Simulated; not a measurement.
# SiO2: a closer look at a trial structure, part 2 of 4

Aim: for this structure of SiO2, measure the bulk modulus from energies at several volumes.

DFT PBE+D3(BJ), scalar-relativistic, plane waves, PAW. Earlier steps stand in the parts before.

**3. Changed: scf.algorithm density_mixing**

File input.yaml:

```yaml
crystal:
  lattice:
    - [2.681150525, -0.0152197452, -8.7364e-06]
    - [-1.3273945524, 2.3295546149, 1.58461e-05]
    - [-1.51526e-05, 2.00863e-05, 4.4770121345]
  atoms:
    - { symbol: Si, position: [0.5, 0.5, 0.0] }
    - { symbol: O, position: [0.833333912, 0.1666632304, 0.2044362877] }
    - { symbol: O, position: [0.166666088, 0.8333367696, 0.7955637123] }
basis:
  ecutwfc: 420
kpoints:
  mp_grid: { grid: [10, 10, 6] }
hamiltonian:
  xc: pbe
  dispersion: d3bj
scf:
  occupations: { method: gaussian, width: 0.02 }
  algorithm: density_mixing
output:
  forces: true
  eigenvalues: true
  stress: true
```

On the command line:

```
$ dft run input.yaml --threads 1 --pin off --max-ram 2560MiB --backend cpu --events-out ev --progress --plain --runs-dir out
```

Log (excerpt; [...] marks lines left out):

```text
Warning: the atoms were moved onto the symmetric positions of the space group found under crystal.symmetry.tolerance 1.0e-5 (fractional; no operation is sought that the atoms, as they stand in a round, miss by more than twice it, and no atom is moved by as much as it), and the run uses [...]
Warning: 8 symmetry operations that the atoms keep within the bar at which the run's group was sought (crystal.symmetry.tolerance 1.0e-5, or twice it) were not taken beside the 4 unitary ones that the detection took (of a slab, those that keep its plane). If the more symmetric cell is [...]
Warning: RAYON_NUM_THREADS=1 ignored (pool sized by the plan → 1); use --threads N
[...]
Pseudopotentials: kind: paw
[...]
SCF converged after 6 iterations
Free energy (F): -1773.668866 eV
[...]
E sigma→0 (E₀):  -1773.668866 eV
Fermi energy:    9.670010 eV
[...]
--- Forces (eV/Å), atoms counted from 1 ---
  atom   1  Si     0.00000000    -0.00000000     0.00000000
  atom   2  O      0.00000001    -0.00000001    -0.00039260
  atom   3  O     -0.00000001     0.00000001     0.00039260
[...]
--- Stress (GPa, compression-positive) ---
        1.454745      -0.000041       0.000096
       -0.000041       1.454700      -0.000056
        0.000095      -0.000056       1.441661
  P = ⅓ Tr σ = 1.4504 GPa (14.504 kbar)
--- Band table (eV; the first three rows and the last of 172) ---
  k-point 0: bands = ["-15.0151", "-11.0745", "1.0005", "4.1954", "4.1954", "5.3053", "5.3053", "6.3762", "12.7480", "14.7682", "19.8464", "19.8464"]
[...]
```

Run time: 1.7 s. Hardware: 1 thread of Intel Xeon 6975P-C (Granite Rapids), shared host; peak memory 0.39 GiB.

```csv
run,ending,energy change,pressure (GPa),gap (eV),force (eV/Å),cycles,time
step 2,converged,0,1.5,6.16,0.00,-,28 s
variant,converged,0.0 meV/atom,1.5,6.16,0.00,6,1.7 s
```

With the changed solver the energy agrees within 0.5 meV/atom.

**4. Volume × 1.03**

File input.yaml:

```yaml
crystal:
  lattice:
    - [2.7130782619, -0.0154004524, -1.55438e-05]
    - [-1.3432009937, 2.3572963837, 4.95266e-05]
    - [-2.58331e-05, 7.79437e-05, 4.6427071899]
  atoms:
    - { symbol: Si, position: [0.5, 0.5, 0.0] }
    - { symbol: O, position: [0.8333304083, 0.1666531583, 0.1991609315] }
    - { symbol: O, position: [0.1666695917, 0.8333468417, 0.8008390685] }
basis:
  ecutwfc: 420
kpoints:
  mp_grid: { grid: [10, 10, 6] }
hamiltonian:
  xc: pbe
  dispersion: d3bj
scf:
  occupations: { method: gaussian, width: 0.02 }
output:
  forces: true
  stress: true
  eigenvalues: true
relax:
  adjacent_minimum: "off"
  f_tol: 0.01
  max_steps: 30
  cell: { stress_tol: 0.1, fix: [volume] }
```

On the command line:

```
$ dft run input.yaml --threads 1 --pin off --max-ram 2560MiB --backend cpu --events-out ev --progress --plain --runs-dir out
```

Log (excerpt; [...] marks lines left out):

```text
[...]
relax step   7: F+E_penalty+E_count = -1773.67003779 eV  Δ(F+E_penalty+E_count) = -6.581e-5 eV  max|allowed force component| = 3.298e-3 eV/Å  Δτ_max = 0.0000 Å  P = -0.886 GPa  Ω = 29.597 Å³  fix = [volume]  reactions: volume -0.886 GPa  stress off target by 5.77e-2 GPa on what of the [...]
SCF converged after 4 iterations
Free energy (F): -1773.670038 eV
[...]
E sigma→0 (E₀):  -1773.670038 eV
[...]
  cell:  # Å, volume = 29.5965 Å³
    - [2.690218006859738, -0.015271171916259613, -2.1555129308667374e-5]
    - [-1.331883682871203, 2.337432076696756, 4.321139746151192e-5]
    - [-3.556044714956734e-5, 5.7517460504617686e-5, 4.7219499220568135]
  atoms:
    - { symbol: Si, position: [0.5, 0.5, -4.235164736271502e-22] }
    - { symbol: O, position: [0.8333334463922802, 0.1666565434548765, 0.19392295720910582] }
    - { symbol: O, position: [0.16666655360771998, 0.8333434565451234, 0.8060770427908943] }
```

It took 24 s on 1 thread of Intel Xeon 6975P-C (Granite Rapids), shared host; peak memory 0.46 GiB.

**5. The same system, input altered**

File input.yaml:

```yaml
crystal:
  lattice:
    - [2.6902180069, -0.0152711719, -2.15551e-05]
    - [-1.3318836829, 2.3374320767, 4.32114e-05]
    - [-3.55604e-05, 5.75175e-05, 4.7219499221]
  atoms:
    - { symbol: Si, position: [0.5, 0.5, 0.0] }
    - { symbol: O, position: [0.8333334464, 0.1666565435, 0.1939229572] }
    - { symbol: O, position: [0.1666665536, 0.8333434565, 0.8060770428] }
basis:
  ecutwfc: 420
kpoints:
  mp_grid: { grid: [10, 10, 6] }
hamiltonian:
  xc: pbe
  dispersion: d3bj
scf:
  occupations: { method: fixed }
  max_iter: 100
output:
  forces: true
  eigenvalues: true
  stress: true
```

On the command line:

```
$ dft run input.yaml --threads 1 --pin off --max-ram 2560MiB --backend cpu --events-out ev --progress --plain --runs-dir out
```

Log (excerpt; [...] marks lines left out):

```text
Warning: 6 symmetry operations that the atoms keep within the bar at which the run's group was sought (crystal.symmetry.tolerance 1.0e-5, or twice it) were not taken beside the 2 unitary ones that the detection took (of a slab, those that keep its plane). If the more symmetric cell is [...]
Warning: RAYON_NUM_THREADS=1 ignored (pool sized by the plan → 1); use --threads N
[...]
[... 3 set-up lines as earlier in the session ...]
[...]
E sigma→0 (E₀):  -1773.670038 eV
Fermi energy:    5.596212 eV
[...]
--- Forces (eV/Å), atoms counted from 1 ---
  atom   1  Si     0.00000000     0.00000000     0.00000000
  atom   2  O      0.00000379    -0.00000085     0.00326091
  atom   3  O     -0.00000379     0.00000085    -0.00326091
[...]
--- Stress (GPa, compression-positive) ---
       -0.915750      -0.000030       0.000113
       -0.000030      -0.915734      -0.000141
        0.000113      -0.000139      -0.828895
  P = ⅓ Tr σ = -0.8868 GPa (-8.868 kbar)
--- Band table (eV; the first three rows and the last of 304) ---
  k-point 0: bands = ["-15.7774", "-11.9390", "0.3604", "3.3455", "3.3455", "4.4266", "4.4266", "5.2982", "11.7453", "13.8415", "18.8295", "18.8564"]
[...]
```

It took 3 s on 1 thread of Intel Xeon 6975P-C (Granite Rapids), shared host; peak memory 0.39 GiB.

**6. A look at that input**

This run ends as converged, with warnings (near symmetry operations not taken). Its log warns: «6 symmetry operations that the atoms keep within the bar at which the run's group was sought (crystal.symmetry.tolerance 1.0e-5 ...»

Fixed occupations are right only where a gap separates filled from empty bands at every k-point. This system has one (6.15 eV on the mesh), so they are sound here.

The occupations need no remedy; a run with other occupations serves as a check.

```csv
run,ending,energy change,pressure (GPa),gap (eV),force (eV/Å),cycles,time
step 4,converged,0,-0.9,6.15,0.00,-,24 s
altered,converged,0.0 meV/atom (σ→0),-0.9,6.15,0.00,6,3 s
```

The changed input (smearing) leaves the energy the same to the digits printed.

**7. Point at V/V0 = 0.94**

File input.yaml:

```yaml
crystal:
  lattice:
    - [2.6532198426, -0.0150611947, -8.6454e-06]
    - [-1.3135665203, 2.3052866562, 1.5681e-05]
    - [-1.49947e-05, 1.98771e-05, 4.4303731998]
  atoms:
    - { symbol: Si, position: [0.5, 0.5, 0.0] }
    - { symbol: O, position: [0.833333912, 0.1666632304, 0.2044362877] }
    - { symbol: O, position: [0.166666088, 0.8333367696, 0.7955637123] }
basis:
  ecutwfc: 420
kpoints:
  mp_grid: { grid: [10, 10, 6] }
hamiltonian:
  xc: pbe
  dispersion: d3bj
scf:
  occupations: { method: gaussian, width: 0.02 }
output:
  forces: true
  stress: true
  eigenvalues: true
relax:
  adjacent_minimum: "off"
  f_tol: 0.01
  max_steps: 30
  cell: { stress_tol: 0.1, fix: [volume] }
```

On the command line:

```
$ dft run input.yaml --threads 1 --pin off --max-ram 2560MiB --backend cpu --events-out ev --progress --plain --runs-dir out
```

Log (excerpt; [...] marks lines left out):

```text
[...]
relax step   5: F+E_penalty+E_count = -1773.65568589 eV  Δ(F+E_penalty+E_count) = -1.904e-4 eV  max|allowed force component| = 4.472e-3 eV/Å  Δτ_max = 0.0000 Å  P = +3.632 GPa  Ω = 27.010 Å³  fix = [volume]  reactions: volume +3.632 GPa  stress off target by 8.45e-2 GPa on what of the [...]
SCF converged after 5 iterations
Free energy (F): -1773.655686 eV
[...]
E sigma→0 (E₀):  -1773.655686 eV
[...]
  cell:  # Å, volume = 27.0104 Å³
    - [2.673737637853552, -0.01517764311271461, 6.879736279465171e-7]
    - [-1.323724533159099, 2.3231135738999815, -3.5731947009864e-8]
    - [1.0065336041994787e-8, -1.2388052521950453e-6, 4.3626387279372505]
  atoms:
    - { symbol: Si, position: [0.5, 0.4999999999999999, -1.5881867761018131e-22] }
    - { symbol: O, position: [0.8333332738804086, 0.16666672611959174, 0.20965862782254543] }
    - { symbol: O, position: [0.1666667261195917, 0.8333332738804085, 0.7903413721774547] }
```

It took 11 s on 1 thread of Intel Xeon 6975P-C (Granite Rapids), shared host; peak memory 0.4 GiB.

**8. Changed: eigensolver.kind davidson**

File input.yaml:

```yaml
crystal:
  lattice:
    - [2.6737376379, -0.0151776431, 6.88e-07]
    - [-1.3237245332, 2.3231135739, -3.57e-08]
    - [1.01e-08, -1.2388e-06, 4.3626387279]
  atoms:
    - { symbol: Si, position: [0.5, 0.5, 0.0] }
    - { symbol: O, position: [0.8333332739, 0.1666667261, 0.2096586278] }
    - { symbol: O, position: [0.1666667261, 0.8333332739, 0.7903413722] }
basis:
  ecutwfc: 420
kpoints:
  mp_grid: { grid: [10, 10, 6] }
hamiltonian:
  xc: pbe
  dispersion: d3bj
scf:
  occupations: { method: gaussian, width: 0.02 }
  eigensolver: { kind: davidson }
output:
  forces: true
  eigenvalues: true
  stress: true
```

On the command line:

```
$ dft run input.yaml --threads 1 --pin off --max-ram 2560MiB --backend cpu --events-out ev --progress --plain --runs-dir out
```

Log (excerpt; [...] marks lines left out):

```text
Warning: the atoms were moved onto the symmetric positions of the space group found under crystal.symmetry.tolerance 1.0e-5 (fractional; no operation is sought that the atoms, as they stand in a round, miss by more than twice it, and no atom is moved by as much as it), and the run uses [...]
Warning: RAYON_NUM_THREADS=1 ignored (pool sized by the plan → 1); use --threads N
[...]
[... 3 set-up lines as earlier in the session ...]
[...]
E sigma→0 (E₀):  -1773.655686 eV
Fermi energy:    10.230972 eV
[...]
--- Forces (eV/Å), atoms counted from 1 ---
  atom   1  Si     0.00000000     0.00000000     0.00000000
  atom   2  O     -0.00000000    -0.00000000     0.00449402
  atom   3  O      0.00000000     0.00000000    -0.00449402
[...]
--- Stress (GPa, compression-positive) ---
        3.674732      -0.000000       0.000000
       -0.000000       3.674732       0.000000
        0.000000       0.000000       3.547792
  P = ⅓ Tr σ = 3.6324 GPa (36.324 kbar)
--- Band table (eV; the first three rows and the last of 72) ---
  k-point 0: bands = ["-14.6323", "-10.6141", "1.3256", "4.6492", "4.6492", "5.7820", "5.7820", "6.9631", "13.3291", "15.2873", "20.4147"]
[...]
```

Wall time 1.2 s (1 thread of Intel Xeon 6975P-C (Granite Rapids), shared host); peak memory 0.34 GiB.

```csv
run,ending,energy change,pressure (GPa),gap (eV),force (eV/Å),cycles,time
step 7,converged,0,3.6,6.20,0.00,-,11 s
variant,converged,0.0 meV/atom,3.6,6.20,0.00,6,1.2 s
```

The changed solver doesn't alter the result here (within 0.5 meV/atom).

**9. Volume × 1.06**

File input.yaml:

```yaml
crystal:
  lattice:
    - [2.7160870747, -0.0154180191, -2.17624e-05]
    - [-1.3446910424, 2.359908764, 4.36269e-05]
    - [-3.59024e-05, 5.80705e-05, 4.7673560722]
  atoms:
    - { symbol: Si, position: [0.5, 0.5, 0.0] }
    - { symbol: O, position: [0.8333334464, 0.1666565435, 0.1939229572] }
    - { symbol: O, position: [0.1666665536, 0.8333434565, 0.8060770428] }
basis:
  ecutwfc: 420
kpoints:
  mp_grid: { grid: [10, 10, 6] }
hamiltonian:
  xc: pbe
  dispersion: d3bj
scf:
  occupations: { method: gaussian, width: 0.02 }
output:
  forces: true
  stress: true
  eigenvalues: true
relax:
  adjacent_minimum: "off"
  f_tol: 0.01
  max_steps: 30
  cell: { stress_tol: 0.1, fix: [volume] }
```

On the command line:

```
$ dft run input.yaml --threads 1 --pin off --max-ram 2560MiB --backend cpu --events-out ev --progress --plain --runs-dir out
```

Log (excerpt; [...] marks lines left out):

```text
[...]
relax step   8: F+E_penalty+E_count = -1773.66386991 eV  Δ(F+E_penalty+E_count) = -1.979e-5 eV  max|allowed force component| = 3.400e-5 eV/Å  Δτ_max = 0.0000 Å  P = -1.407 GPa  Ω = 30.459 Å³  fix = [volume]  reactions: volume -1.407 GPa  stress off target by 1.24e-2 GPa on what of the [...]
SCF converged after 4 iterations
Free energy (F): -1773.663870 eV
[...]
E sigma→0 (E₀):  -1773.663870 eV
[...]
  cell:  # Å, volume = 30.4586 Å³
    - [2.6924173996335004, -0.015283759870353957, -1.7791546346895384e-5]
    - [-1.3329726558881552, 2.339343117440445, 4.033010813823272e-5]
    - [-2.7967185846616967e-5, 5.3691302234161436e-5, 4.8515463836605015]
  atoms:
    - { symbol: Si, position: [0.4999999999999998, 0.49999999999999983, 4.235164736271502e-22] }
    - { symbol: O, position: [0.8333328019064167, 0.1666571268056045, 0.18881514516358885] }
    - { symbol: O, position: [0.16666719809358313, 0.8333428731943954, 0.8111848548364112] }
```

Run time: 29 s. Hardware: 1 thread of Intel Xeon 6975P-C (Granite Rapids), shared host; peak memory 0.46 GiB.

**10. Variant: ecutwfc 550 eV, mp_grid.grid [15, 15, 9]**

File input.yaml:

```yaml
crystal:
  lattice:
    - [2.6924173996, -0.0152837599, -1.77915e-05]
    - [-1.3329726559, 2.3393431174, 4.03301e-05]
    - [-2.79672e-05, 5.36913e-05, 4.8515463837]
  atoms:
    - { symbol: Si, position: [0.5, 0.5, 0.0] }
    - { symbol: O, position: [0.8333328019, 0.1666571268, 0.1888151452] }
    - { symbol: O, position: [0.1666671981, 0.8333428732, 0.8111848548] }
basis:
  ecutwfc: "550 eV"
kpoints:
  mp_grid: { grid: [15, 15, 9] }
hamiltonian:
  xc: pbe
  dispersion: d3bj
scf:
  occupations: { method: gaussian, width: 0.02 }
output:
  forces: true
  eigenvalues: true
  stress: true
```

On the command line:

```
$ dft run input.yaml --threads 1 --pin off --max-ram 2560MiB --backend cpu --events-out ev --progress --plain --runs-dir out
```

Log:

```text
Warning: 8 symmetry operations that the atoms keep within the bar at which the run's group was sought (crystal.symmetry.tolerance 1.0e-5, or twice it) were not taken beside the 2 unitary ones that the detection took (of a slab, those that keep its plane). If the more symmetric cell is meant, write the vectors of crystal.lattice to more decimals, or, with the positions in fractional coordinates, give it by lengths and angles (which lays the cell in the standard orientation, to which the deck's other Cartesian keys then refer), with the lengths that are meant to be equal typed equal, the angles likewise, and each angle that the symmetry fixes typed at its exact value (of a frozen-density pass: in the run whose state it reads). The detection then takes those 8 too, where the atoms keep them as a group. The lattice (crystal.lattice as typed, or as saved on a frozen-density pass laid at its state's geometry) misses each of them by more than the tolerance, the farthest off changing a squared length by the fraction 5.5e-5. The run does not impose them: its cell is that one, or, where this deck is also told that its lattice was moved onto its group, that cell laid onto the operations that were taken. If the cell is strained on purpose, what lies past the tolerance is rightly left out.
Warning: RAYON_NUM_THREADS=1 ignored (pool sized by the plan → 1); use --threads N
[... 9 set-up lines as earlier in the session ...]
Crystal: 3 atoms, lattice volume = 30.459 Å³
Basis set: ecut = 550 eV, 883 PW (Γ), exchange–correlation on 48×48×80 points (8 copies of the dense FFT grid, shifted against one another)
Bands: 12, of which v1, the nominal top of the filled ones, is band 8 counted from 1 (7 counted from 0)
[... 1 set-up line as earlier in the session ...]
Space group: P-1 (ITA 2), of the structure as read, at distance tolerance 3.1e-5 Å
k-points: 1013 of 2025
[... 8 set-up lines as earlier in the session ...]
SCF iter   1: F=—  HF=-1773.675133 eV  |F-HF|=—  |Δ(HF+E_count)|=         —  Δρ=2.73e-3  dr2=3.18e-3  ethr=1.77e-3  ⟨swp⟩=6.9  Hψ=92866  notcnv=0
preconditioner: auto → none  [insulator: Δε(μ)=6.175 eV  Ē_g=18.583 eV  σ=0.020 eV  W_gap=1.00  n_scr=2 (ndim 8)  ℏωp=26.9 eV  f_vac=0.151  D(μ)=0.00/eV (n_scr^D=0)  ε∞_Penn≈3.1]
SCF iter   2: F=—  HF=-1773.674977 eV  |F-HF|=—  |Δ(HF+E_count)|=   1.55e-4  Δρ=1.25e-3  dr2=2.14e-4  ethr=1.99e-5  ⟨swp⟩=2.2  Hψ=31473  notcnv=0
SCF iter   3: F=—  HF=-1773.675099 eV  |F-HF|=—  |Δ(HF+E_count)|=   1.22e-4  Δρ=6.67e-4  dr2=3.75e-5  ethr=1.34e-6  ⟨swp⟩=2.1  Hψ=20352  notcnv=0
SCF iter   4: F=—  HF=-1773.675133 eV  |F-HF|=—  |Δ(HF+E_count)|=   3.44e-5  Δρ=3.29e-4  dr2=2.00e-5  ethr=2.35e-7  ⟨swp⟩=2.1  Hψ=18862  notcnv=0
SCF iter   5: F=—  HF=-1773.675140 eV  |F-HF|=—  |Δ(HF+E_count)|=   6.48e-6  Δρ=7.28e-5  dr2=7.92e-7  ethr=1.25e-7  ⟨swp⟩=2.3  Hψ=18712  notcnv=0
SCF iter   6: F=-1773.675141 eV  HF=-1773.675140 eV  |F-HF|=1.90e-8  |Δ(HF+E_count)|=   8.43e-7  Δρ=9.94e-6  dr2=1.13e-8  ethr=6.25e-10  ⟨swp⟩=8.0  Hψ=72819  notcnv=0
SCF 1 converged in 6 iterations: F = -1773.675141 eV  dr2 = 1.13e-8
SCF converged after 6 iterations
Free energy (F): -1773.675141 eV
Harris-Foulkes:  -1773.675140 eV  (|F-HF|=1.90e-8)
Internal energy: -1773.675141 eV  (E = F + TS)
E sigma→0 (E₀):  -1773.675141 eV
Fermi energy:    8.223990 eV
--- Per-component energies (eV) ---
  E_band       = -32.753385
  E_kinetic    = 404.133597
  E_local      = -947.290481  (includes V_loc(G=0)·N_el)
  E_nonlocal   = 118.180747
  E_hartree    = 353.414277
  E_xc         = -205.777234
  E_vxc        = -239.409861  (∫ρ·V_xc dr)
  E_paw        = -829.920293  (= ΣΔE_a)
  E_vpaw       = -75.199827  (= ΣTr[D̂ρ^β])
  E_aug_tail   = 0.001295  (compensation charges beyond the density's cutoff)
  E_ewald      = -665.890328
  E_disp       = -0.526721  (pairwise vdW)
  E_smearing   = -0.000000  (= −TS)
  E_closure    = 0.000000  (closes the sum)
  Σ components = -1773.675141   (vs F -1773.675141, Δ=0.00e0)
--- Forces (eV/Å), atoms counted from 1 ---
  atom   1  Si     0.00000000     0.00000000     0.00000000
  atom   2  O     -0.00000180    -0.00000166     0.00419984
  atom   3  O      0.00000180     0.00000166    -0.00419984
  max |Σ_I F_I| component: 0.00e0 eV/Å
--- Stress (GPa, compression-positive) ---
       -1.404449      -0.000010       0.000014
       -0.000010      -1.404392      -0.000078
        0.000014      -0.000076      -1.345878
  P = ⅓ Tr σ = -1.3849 GPa (-13.849 kbar)
--- Band table (eV; the first three rows and the last of 1013) ---
  k-point 0: bands = ["-16.1479", "-12.3423", "0.0437", "2.9510", "2.9510", "4.0243", "4.0243", "4.8063", "11.3116", "13.4266", "17.8889", "18.4239"]
  k-point 1: bands = ["-16.1438", "-12.3532", "0.1089", "2.9522", "2.9522", "4.0232", "4.0232", "4.7002", "11.4074", "13.4258", "17.7854", "18.4197"]
  k-point 2: bands = ["-16.1333", "-12.3808", "0.2850", "2.9552", "2.9552", "4.0203", "4.0203", "4.4258", "11.6539", "13.4207", "17.5202", "18.4090"]
  k-point 1012: bands = ["-13.5519", "-12.1393", "-2.8416", "-0.9659", "0.9926", "2.8133", "3.5429", "4.3570", "13.3232", "15.7657", "17.8239", "19.0424"]
```

Wall time 17 s (1 thread of Intel Xeon 6975P-C (Granite Rapids), shared host); peak memory 0.79 GiB.

```csv
run,ending,energy change,pressure (GPa),gap (eV),force (eV/Å),cycles,time
step 9,converged,0,-1.4,6.17,0.00,-,29 s
variant,converged,-3.8 meV/atom,-1.4,6.18,0.00,6,17 s
```

Changing the cutoff and k-point mesh moves the energy by -3.8 meV/atom. More than one kind of setting changed, and this run alone doesn't tell their shares apart.

**11. Volume × 0.91**

File input.yaml:

```yaml
crystal:
  lattice:
    - [2.6449855424, -0.01501443, 6.806e-07]
    - [-1.3094898328, 2.2981319219, -3.53e-08]
    - [1.0e-08, -1.2255e-06, 4.3157249981]
  atoms:
    - { symbol: Si, position: [0.5, 0.5, 0.0] }
    - { symbol: O, position: [0.8333332739, 0.1666667261, 0.2096586278] }
    - { symbol: O, position: [0.1666667261, 0.8333332739, 0.7903413722] }
basis:
  ecutwfc: 420
kpoints:
  mp_grid: { grid: [10, 10, 6] }
hamiltonian:
  xc: pbe
  dispersion: d3bj
scf:
  occupations: { method: gaussian, width: 0.02 }
output:
  forces: true
  stress: true
  eigenvalues: true
relax:
  adjacent_minimum: "off"
  f_tol: 0.01
  max_steps: 30
  cell: { stress_tol: 0.1, fix: [volume] }
```

On the command line:

```
$ dft run input.yaml --threads 1 --pin off --max-ram 2560MiB --backend cpu --events-out ev --progress --plain --runs-dir out
```

Log (excerpt; [...] marks lines left out):

```text
[...]
relax step   5: F+E_penalty+E_count = -1773.62909802 eV  Δ(F+E_penalty+E_count) = -2.222e-4 eV  max|allowed force component| = 4.923e-3 eV/Å  Δτ_max = 0.0000 Å  P = +6.590 GPa  Ω = 26.148 Å³  fix = [volume]  reactions: volume +6.590 GPa  stress off target by 7.96e-2 GPa on what of the [...]
SCF converged after 5 iterations
Free energy (F): -1773.629098 eV
[...]
E sigma→0 (E₀):  -1773.629098 eV
[...]
  cell:  # Å, volume = 26.1484 Å³
    - [2.664787694548437, -0.015126873319538475, 3.376126857576305e-7]
    - [-1.3192935906997305, 2.315337275830851, 3.124797220251098e-7]
    - [-5.436965422990912e-7, -8.83630977127684e-7, 4.251822701540787]
  atoms:
    - { symbol: Si, position: [0.5000000000000001, 0.5000000000000001, -1.674213559807328e-20] }
    - { symbol: O, position: [0.8333333333333336, 0.1666666666666667, 0.2149112721041573] }
    - { symbol: O, position: [0.1666666666666667, 0.8333333333333337, 0.7850887278958432] }
```

Run time: 4.4 s. Hardware: 1 thread of Intel Xeon 6975P-C (Granite Rapids), shared host; peak memory 0.36 GiB.

[end of part 2 of 4]
